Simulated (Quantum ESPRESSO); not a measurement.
## BIr under changes of volume

One of the cells (10.832 Å³/atom); the others are scaled copies at fixed shape and fractional positions:

```xyz
2
Lattice="3.0421 0.0000 0.0000 -1.5211 2.6345 0.0000 0.0000 0.0000 2.7030" Properties=species:S:1:pos:R:3 pbc="T T T"
Ir    1.5211    0.8782    0.0000
B     0.0000    0.0000    1.3515
```

The cell comes from a database or a generator and needn't be the stable form of this composition.

* Program: Quantum ESPRESSO 7.5
* Functional: PBEsol
* Potentials or basis: GBRV 1.5 PBEsol
* Cutoff: 612 eV
* Density cutoff: 4898 eV
* k mesh: 10 × 10 × 10
* Occupations: fermi-dirac, width 0.05 eV
* Spin: no spin polarisation

```tsv
volume (Å³/atom)	energy over the lowest point (meV/atom)	pressure (GPa)
10.182	?	?
10.398	6.58	8.6
10.615	0.00	1.2
10.832	2.82	-5.4
11.048	14.05	-11.2
11.265	32.80	-16.5
11.481	58.27	-21.2
```

Q: What does the run at 10.182 Å³/atom give?

A: Energy over the lowest point 23.67 meV/atom; pressure 16.8 GPa.

Worked out: A Birch-Murnaghan fit of order 3 (a polynomial in V^(-2/3)) to the other rows has its minimum at 10.65 Å³/atom with B0 = V·E''(V) = 334 GPa and B' = 4.4 at fixed shape and positions, which overstates the stiffness. It gives 23.55 meV/atom at 10.182 Å³/atom, against the run's 23.67, and -dE/dV = 16.7 GPa, against 16.8.

Energies are extrapolated to zero smearing.

Time and hardware: 7 timed runs behind this (PBEsol single point; inputs of 2 atoms) took 7.3 to 9.8 s of wall time each (median 8.2 s), on 2 MPI ranks of Arm Neoverse V1. Launch command: `OMP_NUM_THREADS=1 mpirun -n 2 pw.x -nk 2 -in pw.in > pw.out`. The hosts were shared with other jobs.
